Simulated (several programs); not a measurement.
**Many methods on one cell: Sr₂H₃I (P-3m1)**

Sr₂H₃I (P-3m1) from a database of computed structures, relaxed with r2SCAN in the unnamed code, was computed with several methods. The symmetry is P-3m1 (No. 164, trigonal); a = 4.236 Å, c = 7.674 Å in the conventional setting, 19.88 Å³ an atom. Around Sr lie 7 H at 2.46–2.80 Å and 3 I at 3.47 Å; around H lie 6 Sr at 2.80 Å; around H lie 4 Sr at 2.46–2.47 Å and 3 I at 3.67 Å; around I lie 6 Sr at 3.47 Å and 6 H at 3.67 Å. (Simulation; spin polarisation is off.)

```cif
data_structure
_symmetry_space_group_name_H-M 'P 1'
_symmetry_Int_Tables_number 1
_cell_length_a 4.2363
_cell_length_b 4.2363
_cell_length_c 7.6738
_cell_angle_alpha 90.000
_cell_angle_beta 90.000
_cell_angle_gamma 120.000
_cell_volume 119.27
loop_
_atom_site_label
_atom_site_type_symbol
_atom_site_fract_x
_atom_site_fract_y
_atom_site_fract_z
_atom_site_occupancy
Sr1 Sr 0.66667 0.33333 0.67852 1
Sr2 Sr 0.33333 0.66667 0.32148 1
H1 H 0.00000 0.00000 0.50000 1
H2 H 0.66667 0.33333 0.35681 1
H3 H 0.33333 0.66667 0.64319 1
I1 I 0.00000 0.00000 0.00000 1
```

Gaps and times are for a single point on this cell; volume and bulk modulus come from each method's own relaxation or energy curve at fixed shape, which is too stiff where a cell has free coordinates or axes. Times are rough, from shared hosts (Arm Neoverse V2), and each method has its own mesh and cell size. A double dagger marks a value from a curve with shape and coordinates held. PM6 (MOPAC), PM7 (MOPAC), GFN1-xTB (tblite), GFN2-xTB (tblite) treat a cluster of cells at its zone centre, which samples few k points: where these miss a band edge, the gap comes out too large for that reason alone. Gaps from k meshes are read at a limited set of points (mesh, symmetry points, PBE's band edges), so each method's own least gap may be somewhat smaller. xTB and the PM methods were fitted mostly to molecules, and can miss a solid's gap by electronvolts. Minimal bases can be far off for gaps. PBE/DZVP lies far from plane-wave PBE here, an effect of basis or sampling. Times of the plane-wave rungs are withheld (a dash), since they come from other jobs, hosts and meshes; the meshes of hybrids and Hartree-Fock don't converge their gaps to the digits shown. GLLB-SC's gap includes the derivative discontinuity. d marks a direct gap, i an indirect one (no mark: not told apart), a dash a value that wasn't computed or didn't pass its checks.

| method | kind | gap (eV) | own volume (Å³/atom) | bulk modulus (GPa) | atoms computed | processor time |
| --- | --- | --- | --- | --- | --- | --- |
| PBEsol | semilocal | – | 18.93 | – | 6 | – |
| light PBE (260 eV, its own mesh) | light plane-wave | 2.10 i | – | – | 6 | 1.9 s |
| PM7 (MOPAC) | semi-empirical | 5.74 | – | – | cluster | – |
| PM6 (MOPAC) | semi-empirical | 4.67 | – | – | cluster | – |
| GFN1-xTB (tblite) | tight binding | 4.32 | – | – | cluster | – |
| GFN2-xTB (tblite) | tight binding | 3.59 | – | – | cluster | – |
| PBE/SZV (CP2K) | small basis | 1.03 i | – | – | 6 | – |
| LDA | semilocal | 1.76 i | 18.15 | – | 6 | – |
| PBE | semilocal | 2.11 i | 20.06 | – | 6 | – |
| PBE/DZVP (CP2K) | small basis | 1.05 i | 19.39‡ | – | 6 | – |
| GLLB-SC (GPAW) | model potential | 4.63 | – | – | 6 | – |
| r2SCAN | semilocal | 2.65 i | 19.88 | – | 6 | – |
| PBE+SOC | semilocal | 2.11 i | – | – | 6 | – |
| PBE0 | hybrid | 3.68 i | – | – | 6 | – |
| HSE06 | hybrid | 2.99 i | – | – | 6 | – |
| r2SCAN0 | hybrid | 4.04 i | – | – | 6 | – |
| DDH-PBE0 | hybrid | 3.48 i | – | – | 6 | – |

Against HSE06 (2.99 eV) the nearest gap at the points sampled is that of r2SCAN (-0.35 eV) and the farthest that of PM7 (MOPAC) (+2.75 eV). HSE06 is only a yardstick of convenience, and nearness to it can be luck.

Volumes against r2SCAN's: PBEsol -4.8 %, LDA -8.7 %, PBE +0.9 %.

Only the rows marked +SOC include spin-orbit coupling.
